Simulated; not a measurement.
**NaAsH (doublet): PBE, BLYP, r2SCAN, B97M-V, PBE0, B3LYP, wB97M-V, B2PLYP over vertical spin and charge gaps, def2-QZVPP**

How well do these functionals follow the top wave-function level for NaAsH (doublet) over vertical spin and charge gaps?

The runs use an electronic-structure code, Gaussian basis; def2-QZVPP, all electrons in the functionals, frozen cores in the correlation of double hybrids and RPA.

Plan: PBE, BLYP, r2SCAN, B97M-V, PBE0, B3LYP, wB97M-V, B2PLYP, at charge 0, doublet; charge 0, quartet; charge 1, singlet; charge 1, triplet.

8 further runs of the same task are left out: 8 set aside as unsound or not needed.

### Step 1. What is computed

The geometry is a PBE0/def2-TZVP stationary point (not a proven minimum). No spin-orbit coupling is included. The filled d shell of As may be among the frozen orbitals whatever the setting's name suggests; the logs give the count.

3 atoms, charge 0, spin multiplicity 2.

Atoms are counted from 1 here; the program's logs count them from 0.

Bond lengths: As1–Na2 2.724 Å, As1–H3 1.538 Å. Angles: Na2–As1–H3 86.7°.

No dispersion term is added; B97M-V, wB97M-V hold VV10 nonlocal correlation. B3LYP takes the VWN-RPA correlation.

The geometry shown and the zero of energy belong to the point charge 0, doublet. The yardstick, RCCSD(T), and other wave-function levels (R restricted, U unrestricted, valence and pair active spaces) come from earlier runs.

### Step 2. PBE, charge 0, doublet

Contents of in.yaml:

```yaml
crystal:
  periodic: [false, false, false]
  atoms:
    - {symbol: As, position_ang: [0.000000, -0.025140, 0.633705]}
    - {symbol: Na, position_ang: [0.000000, 0.015682, -2.090073]}
    - {symbol: H, position_ang: [0.000000, 1.511004, 0.567572]}
basis:
  gaussian: {orbitals: "def2-QZVPP.json"}
magnetization: {spin_polarized: true, initial_magnetization: 1}
hamiltonian: {xc: {name: PBE}}
output: {orbitals: {seedname: orbitals}}
```

Launch:

```console
dft run in.yaml --threads 1 --pin off --events-out ev --progress --plain --max-ram 2393MiB
```

The log of the run, shortened:

```text
Functional definition: PBE
  name "PBE"
  cite "Perdew, Burke & Ernzerhof, Phys. Rev. Lett. 77, 3865 (1996) doi:10.1103/PhysRevLett.77.3865"
  parent pbe
[...]
896 factors; their error is unknown
[...]
mean field -65262.59596544 eV, -2398.3561651536 hartree, gradient 2.7e-5 eV, S^2 0.757942; 4 other end points of the search recorded, 0 dependent functions left out
reference -65262.59601941 eV, -2398.3561671371 hartree; 23, 22 occupied and 154, 155 virtual orbitals, 896 factors
Total energy: -65262.59601941 eV, -2398.3561671371 hartree
```

Wall time 16 s (1 thread of Arm Neoverse V1, shared host); peak memory 0.35 GiB.

From the report: ⟨S²⟩ of the determinant 0.758 (pure doublet: 0.75).

### Step 3. PBE, charge 0, quartet

Changes to in.yaml since step 2:

```diff
@@ -8,3 +8,3 @@
   gaussian: {orbitals: "def2-QZVPP.json"}
-magnetization: {spin_polarized: true, initial_magnetization: 1}
+magnetization: {spin_polarized: true, initial_magnetization: 3}
 hamiltonian: {xc: {name: PBE}}
```

Same command.

The log of the run, shortened:

```text
Functional definition: PBE
  name "PBE"
  cite "Perdew, Burke & Ernzerhof, Phys. Rev. Lett. 77, 3865 (1996) doi:10.1103/PhysRevLett.77.3865"
  parent pbe
[...]
896 factors; their error is unknown
[...]
mean field -65260.50708093 eV, -2398.2794000636 hartree, gradient 6.6e-6 eV, S^2 3.754398; 1 other end points of the search recorded, 0 dependent functions left out
reference -65260.50713964 eV, -2398.2794022211 hartree; 24, 21 occupied and 153, 156 virtual orbitals, 896 factors
Total energy: -65260.50713964 eV, -2398.2794022211 hartree
```

It took 9 s on 1 thread of Arm Neoverse V1, shared host; peak memory 0.26 GiB.

From the report: ⟨S²⟩ of the determinant 3.754 (pure quartet: 3.75).

From charge 0, doublet: +201.5 kJ/mol.

### Step 4. PBE, charge 1, singlet

Changes to in.yaml since step 3:

```diff
@@ -8,3 +8,4 @@
   gaussian: {orbitals: "def2-QZVPP.json"}
-magnetization: {spin_polarized: true, initial_magnetization: 3}
+total_charge: 1
+magnetization: {spin_polarized: true, initial_magnetization: 0}
 hamiltonian: {xc: {name: PBE}}
```

The command is unchanged.

The log of the run, shortened:

```text
Functional definition: PBE
  name "PBE"
  cite "Perdew, Burke & Ernzerhof, Phys. Rev. Lett. 77, 3865 (1996) doi:10.1103/PhysRevLett.77.3865"
  parent pbe
[...]
896 factors; their error is unknown
[...]
mean field -65255.66533791 eV, -2398.1014692894 hartree, gradient 1.2e-5 eV, S^2 0.915892; 11 other end points of the search recorded, 0 dependent functions left out
reference -65255.66537777 eV, -2398.1014707546 hartree; 22, 22 occupied and 155, 155 virtual orbitals, 896 factors
Total energy: -65255.66537777 eV, -2398.1014707546 hartree
```

Run time: 43 s. Hardware: 1 thread of Arm Neoverse V1, shared host; peak memory 0.42 GiB.

From the report: ⟨S²⟩ of the determinant 0.916 (pure singlet: 0.00). The determinant is far from a pure spin state, so its energy mixes those of several spin states (harmless only where they are near-degenerate, as at dissociation).

From charge 0, doublet: +668.7 kJ/mol.

### Step 5. PBE, charge 1, triplet

Changes to in.yaml since step 4:

```diff
@@ -9,3 +9,3 @@
 total_charge: 1
-magnetization: {spin_polarized: true, initial_magnetization: 0}
+magnetization: {spin_polarized: true, initial_magnetization: 2}
 hamiltonian: {xc: {name: PBE}}
```

Same command.

The log of the run, shortened:

```text
Functional definition: PBE
  name "PBE"
  cite "Perdew, Burke & Ernzerhof, Phys. Rev. Lett. 77, 3865 (1996) doi:10.1103/PhysRevLett.77.3865"
  parent pbe
[...]
896 factors; their error is unknown
[...]
mean field -65255.89305846 eV, -2398.1098378653 hartree, gradient 4.7e-6 eV, S^2 2.004343; 0 other end points of the search recorded, 0 dependent functions left out
reference -65255.89310071 eV, -2398.1098394180 hartree; 23, 21 occupied and 154, 156 virtual orbitals, 896 factors
Total energy: -65255.89310071 eV, -2398.1098394180 hartree
```

Run time: 6.5 s. Hardware: 1 thread of Arm Neoverse V1, shared host.

From the report: ⟨S²⟩ of the determinant 2.004 (pure triplet: 2.00).

From charge 0, doublet: +646.7 kJ/mol.

### Step 6. BLYP, charge 0, doublet

Changes to in.yaml since step 5:

```diff
@@ -8,5 +8,3 @@
   gaussian: {orbitals: "def2-QZVPP.json"}
-total_charge: 1
-magnetization: {spin_polarized: true, initial_magnetization: 2}
-hamiltonian: {xc: {name: PBE}}
-output: {orbitals: {seedname: orbitals}}
+magnetization: {spin_polarized: true, initial_magnetization: 1}
+hamiltonian: {xc: {name: BLYP}}
```

The command is unchanged.

The log of the run, shortened:

```text
Functional definition: BLYP
  name "BLYP"
  cite "Becke, Phys. Rev. A 38, 3098 (1988) doi:10.1103/PhysRevA.38.3098"
  cite "Lee, Yang & Parr, Phys. Rev. B 37, 785 (1988) doi:10.1103/PhysRevB.37.785"
[...]
896 factors; their error is unknown
[...]
mean field -65276.37253011 eV, -2398.8624445671 hartree, gradient 1.3e-5 eV, S^2 0.755786; 5 other end points of the search recorded, 0 dependent functions left out
reference -65276.37283087 eV, -2398.8624556197 hartree; 23, 22 occupied and 154, 155 virtual orbitals, 896 factors
Total energy: -65276.37283087 eV, -2398.8624556197 hartree
```

Run time: 29 s. Hardware: 1 thread of Arm Neoverse V1, shared host; peak memory 0.41 GiB.

From the report: ⟨S²⟩ of the determinant 0.756 (pure doublet: 0.75).

### Step 7. BLYP, charge 0, quartet

Changes to in.yaml since step 6:

```diff
@@ -8,3 +8,3 @@
   gaussian: {orbitals: "def2-QZVPP.json"}
-magnetization: {spin_polarized: true, initial_magnetization: 1}
+magnetization: {spin_polarized: true, initial_magnetization: 3}
 hamiltonian: {xc: {name: BLYP}}
```

Launched as before.

The log of the run, shortened:

```text
Functional definition: BLYP
  name "BLYP"
  cite "Becke, Phys. Rev. A 38, 3098 (1988) doi:10.1103/PhysRevA.38.3098"
  cite "Lee, Yang & Parr, Phys. Rev. B 37, 785 (1988) doi:10.1103/PhysRevB.37.785"
[...]
896 factors; their error is unknown
[...]
mean field -65274.21170959 eV, -2398.7830358776 hartree, gradient 6.1e-6 eV, S^2 3.752939; 1 other end points of the search recorded, 0 dependent functions left out
reference -65274.21199521 eV, -2398.7830463738 hartree; 24, 21 occupied and 153, 156 virtual orbitals, 896 factors
Total energy: -65274.21199521 eV, -2398.7830463738 hartree
```

It took 11 s on 1 thread of Arm Neoverse V1, shared host; peak memory 0.25 GiB.

From the report: ⟨S²⟩ of the determinant 3.753 (pure quartet: 3.75).

From charge 0, doublet: +208.5 kJ/mol.

### Step 8. BLYP, charge 1, singlet

Changes to in.yaml since step 7:

```diff
@@ -8,3 +8,4 @@
   gaussian: {orbitals: "def2-QZVPP.json"}
-magnetization: {spin_polarized: true, initial_magnetization: 3}
+total_charge: 1
+magnetization: {spin_polarized: true, initial_magnetization: 0}
 hamiltonian: {xc: {name: BLYP}}
```

The command is unchanged.

The log of the run, shortened:

```text
Functional definition: BLYP
  name "BLYP"
  cite "Becke, Phys. Rev. A 38, 3098 (1988) doi:10.1103/PhysRevA.38.3098"
  cite "Lee, Yang & Parr, Phys. Rev. B 37, 785 (1988) doi:10.1103/PhysRevB.37.785"
[...]
896 factors; their error is unknown
[...]
mean field -65269.52969886 eV, -2398.6109751569 hartree, gradient 7.4e-6 eV, S^2 0.897060; 11 other end points of the search recorded, 0 dependent functions left out
reference -65269.52999092 eV, -2398.6109858901 hartree; 22, 22 occupied and 155, 155 virtual orbitals, 896 factors
Total energy: -65269.52999092 eV, -2398.6109858901 hartree
```

Wall time 55 s (1 thread of Arm Neoverse V1, shared host); peak memory 0.42 GiB.

From the report: ⟨S²⟩ of the determinant 0.897 (pure singlet: 0.00). The determinant is far from a pure spin state, so its energy mixes those of several spin states (harmless only where they are near-degenerate, as at dissociation).

From charge 0, doublet: +660.2 kJ/mol.

### Step 9. BLYP, charge 1, triplet

Changes to in.yaml since step 8:

```diff
@@ -9,3 +9,3 @@
 total_charge: 1
-magnetization: {spin_polarized: true, initial_magnetization: 0}
+magnetization: {spin_polarized: true, initial_magnetization: 2}
 hamiltonian: {xc: {name: BLYP}}
```

Launched as before.

The log of the run, shortened:

```text
Functional definition: BLYP
  name "BLYP"
  cite "Becke, Phys. Rev. A 38, 3098 (1988) doi:10.1103/PhysRevA.38.3098"
  cite "Lee, Yang & Parr, Phys. Rev. B 37, 785 (1988) doi:10.1103/PhysRevB.37.785"
[...]
896 factors; their error is unknown
[...]
mean field -65269.66922050 eV, -2398.6161024827 hartree, gradient 7.3e-6 eV, S^2 2.002891; 0 other end points of the search recorded, 0 dependent functions left out
reference -65269.66950953 eV, -2398.6161131041 hartree; 23, 21 occupied and 154, 156 virtual orbitals, 896 factors
Total energy: -65269.66950953 eV, -2398.6161131041 hartree
```

It took 7 s on 1 thread of Arm Neoverse V1, shared host.

From the report: ⟨S²⟩ of the determinant 2.003 (pure triplet: 2.00).

From charge 0, doublet: +646.8 kJ/mol.

### Step 10. r2SCAN, charge 0, doublet

Changes to in.yaml since step 9:

```diff
@@ -8,4 +8,3 @@
   gaussian: {orbitals: "def2-QZVPP.json"}
-total_charge: 1
-magnetization: {spin_polarized: true, initial_magnetization: 2}
-hamiltonian: {xc: {name: BLYP}}
+magnetization: {spin_polarized: true, initial_magnetization: 1}
+hamiltonian: {xc: {name: r2SCAN}}
```

Launched as before.

The log of the run, shortened:

```text
Functional definition: r2SCAN
  name "r2SCAN"
  cite "Furness, Kaplan, Ning, Perdew & Sun, J. Phys. Chem. Lett. 11, 8208 (2020) doi:10.1021/acs.jpclett.0c02405"
  cite "Furness, Kaplan, Ning, Perdew & Sun, J. Phys. Chem. Lett. 11, 9248 (2020) doi:10.1021/acs.jpclett.0c03077"
  parent r2scan
[...]
896 factors; their error is unknown
[...]
mean field -65273.75127671 eV, -2398.7661152814 hartree, gradient 1.5e-5 eV, S^2 0.762814; 6 other end points of the search recorded, 0 dependent functions left out
reference -65273.75130868 eV, -2398.7661164562 hartree; 23, 22 occupied and 154, 155 virtual orbitals, 896 factors
Total energy: -65273.75130868 eV, -2398.7661164562 hartree
```

Run time: 34 s. Hardware: 1 thread of Arm Neoverse V1, shared host; peak memory 0.4 GiB.

From the report: ⟨S²⟩ of the determinant 0.763 (pure doublet: 0.75).

### Step 11. r2SCAN, charge 0, quartet

Changes to in.yaml since step 10:

```diff
@@ -8,3 +8,3 @@
   gaussian: {orbitals: "def2-QZVPP.json"}
-magnetization: {spin_polarized: true, initial_magnetization: 1}
+magnetization: {spin_polarized: true, initial_magnetization: 3}
 hamiltonian: {xc: {name: r2SCAN}}
```

Launched as before.

The log of the run, shortened:

```text
Functional definition: r2SCAN
  name "r2SCAN"
  cite "Furness, Kaplan, Ning, Perdew & Sun, J. Phys. Chem. Lett. 11, 8208 (2020) doi:10.1021/acs.jpclett.0c02405"
  cite "Furness, Kaplan, Ning, Perdew & Sun, J. Phys. Chem. Lett. 11, 9248 (2020) doi:10.1021/acs.jpclett.0c03077"
  parent r2scan
[...]
896 factors; their error is unknown
[...]
mean field -65271.71696727 eV, -2398.6913557882 hartree, gradient 6.9e-5 eV, S^2 3.758804; 0 other end points of the search recorded, 0 dependent functions left out
reference -65271.71701082 eV, -2398.6913573888 hartree; 24, 21 occupied and 153, 156 virtual orbitals, 896 factors
Total energy: -65271.71701082 eV, -2398.6913573888 hartree
```

It took 18 s on 1 thread of Arm Neoverse V1, shared host; peak memory 0.41 GiB.

From the report: ⟨S²⟩ of the determinant 3.759 (pure quartet: 3.75).

From charge 0, doublet: +196.3 kJ/mol.

### Step 12. r2SCAN, charge 1, singlet

Changes to in.yaml since step 11:

```diff
@@ -8,3 +8,4 @@
   gaussian: {orbitals: "def2-QZVPP.json"}
-magnetization: {spin_polarized: true, initial_magnetization: 3}
+total_charge: 1
+magnetization: {spin_polarized: true, initial_magnetization: 0}
 hamiltonian: {xc: {name: r2SCAN}}
```

Launched as before.

The log of the run, shortened:

```text
Functional definition: r2SCAN
  name "r2SCAN"
  cite "Furness, Kaplan, Ning, Perdew & Sun, J. Phys. Chem. Lett. 11, 8208 (2020) doi:10.1021/acs.jpclett.0c02405"
  cite "Furness, Kaplan, Ning, Perdew & Sun, J. Phys. Chem. Lett. 11, 9248 (2020) doi:10.1021/acs.jpclett.0c03077"
  parent r2scan
[...]
896 factors; their error is unknown
[...]
mean field -65267.01484298 eV, -2398.5185559078 hartree, gradient 4.4e-6 eV, S^2 0.965136; 8 other end points of the search recorded, 0 dependent functions left out
reference -65267.01485834 eV, -2398.5185564725 hartree; 22, 22 occupied and 155, 155 virtual orbitals, 896 factors
Total energy: -65267.01485834 eV, -2398.5185564725 hartree
```

It took 87 s on 1 thread of Arm Neoverse V1, shared host; peak memory 0.43 GiB.

From the report: ⟨S²⟩ of the determinant 0.965 (pure singlet: 0.00). The determinant is far from a pure spin state, so its energy mixes those of several spin states (harmless only where they are near-degenerate, as at dissociation).

From charge 0, doublet: +650.0 kJ/mol.

### Step 13. r2SCAN, charge 1, triplet

Changes to in.yaml since step 12:

```diff
@@ -9,3 +9,3 @@
 total_charge: 1
-magnetization: {spin_polarized: true, initial_magnetization: 0}
+magnetization: {spin_polarized: true, initial_magnetization: 2}
 hamiltonian: {xc: {name: r2SCAN}}
```

Same command.

The log of the run, shortened:

```text
Functional definition: r2SCAN
  name "r2SCAN"
  cite "Furness, Kaplan, Ning, Perdew & Sun, J. Phys. Chem. Lett. 11, 8208 (2020) doi:10.1021/acs.jpclett.0c02405"
  cite "Furness, Kaplan, Ning, Perdew & Sun, J. Phys. Chem. Lett. 11, 9248 (2020) doi:10.1021/acs.jpclett.0c03077"
  parent r2scan
[...]
896 factors; their error is unknown
[...]
mean field -65267.25516771 eV, -2398.5273876790 hartree, gradient 6.1e-5 eV, S^2 2.008632; 0 other end points of the search recorded, 0 dependent functions left out
reference -65267.25518315 eV, -2398.5273882461 hartree; 23, 21 occupied and 154, 156 virtual orbitals, 896 factors
Total energy: -65267.25518315 eV, -2398.5273882461 hartree
```

Wall time 13 s (1 thread of Arm Neoverse V1, shared host); peak memory 0.26 GiB.

From the report: ⟨S²⟩ of the determinant 2.009 (pure triplet: 2.00).

From charge 0, doublet: +626.8 kJ/mol.

[end of part 1 of 3]
